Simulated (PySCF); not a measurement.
**HI: from the state search to spectroscopic constants**

One job finds the state of HI, follows it along the bond with each method and fits the curves.

The runs use PySCF 2.14.0; H aug-cc-pVDZ, I aug-cc-pVDZ-PP with ECP28, scalar-relativistic core potentials.

## Step 1: Set-up

A driver script around PySCF takes these settings:

- atoms: H, I
- charge: 0
- basis: H aug-cc-pVDZ, I aug-cc-pVDZ-PP with ECP28
- Hamiltonian: scalar-relativistic core potentials
- basis functions: 41
- electrons treated: 26
- masses in u: 1.0078, 126.9045
- levels: PBE0, PBE, r²SCAN, PW91, B97-3, PBEsol, LC-ωPBE, HF, MP2, SCS-MP2, CCSD, CCSD(T)
- grid: 80 radial by 434 angular points
- occupations: held fixed by the projection of orbital angular momentum
- dissociation limit: H + I, each in its ground configuration
- starting distance in angstrom: 1.630
- values of 2S to try: 0, 2

Started as:

```bash
OMP_NUM_THREADS=1 python dia.py task.json out
```

Further steps of the session: First curve: PBE0; Excited determinants; PBE; r²SCAN (meta-GGA); PW91; B97-3 (global hybrid GGA); PBEsol; LC-ωPBE; RHF; Adding correlation.

Q: Predict the outcome of this session. Wanted: for each run, Re; ωe; De; μ.

**Answer**, as computed:

Lowest PBE0 solution found, without spin–orbit coupling: ¹Σ⁺ (singlet), closed shell. The other levels ran on it alone.

```
      level   Re (Å)  ωe (cm⁻¹)  De (eV)  μ (D)
        RHF    1.605       2452     2.26  -0.56
    RHF-MP2    1.610       2388     3.20    n/a
RHF-SCS-MP2    1.613       2370     3.22    n/a
   RHF-CCSD    1.617       2335     3.26    n/a
RHF-CCSD(T)    1.618       2321     3.31    n/a
        PBE    1.635       2247     3.40  -0.43
     PBEsol    1.634       2256     3.60  -0.47
       PW91    1.634       2249     3.41  -0.42
     r²SCAN    1.622       2315     3.39  -0.49
       PBE0    1.620       2337     3.33  -0.48
      B97-3    1.621       2332     3.30  -0.46
    LC-ωPBE    1.609       2418     3.22  -0.53
   measured  1.60916   2309.014      n/a    n/a
```

De is counted to H + I in their ground configurations. A positive dipole means H(−)I(+).

Measured values: Huber and Herzberg, Constants of Diatomic Molecules, 1979.

Differences from the measured constants:

```
      level  Re (mÅ)  ωe (%)
        RHF       -4    +6.2
    RHF-MP2       +1    +3.4
RHF-SCS-MP2       +4    +2.6
   RHF-CCSD       +7    +1.1
RHF-CCSD(T)       +9    +0.5
        PBE      +26    -2.7
     PBEsol      +25    -2.3
       PW91      +25    -2.6
     r²SCAN      +13    +0.2
       PBE0      +11    +1.2
      B97-3      +12    +1.0
    LC-ωPBE        0    +4.7
```

Judged by the measured constants: best bond length LC-ωPBE (0 mÅ), worst PBE (+26 mÅ); best wavenumber r²SCAN (+0.2 %), worst RHF (+6.2 %). Hartree–Fock makes the bond too short and too stiff against this reference, as it mostly does. PBE gives a bond that is too long and too soft, as GGAs tend to. In a basis this small the correlated methods are far from their limit, so the ranking is that of method and basis together. Of the levels with a De here, RHF gives the least (2.26 eV) and PBEsol the most (3.60 eV).

Correlated steps freeze 4 core orbitals. Spin–orbit coupling is left out, which matters for elements this heavy, above all for dissociation energies.

**Sources of the measured values.**

Huber and Herzberg, Constants of Diatomic Molecules, 1979 reports, for the gas: bond length Re 1.60916 Å; harmonic wavenumber ωe 2309.01 cm⁻¹.
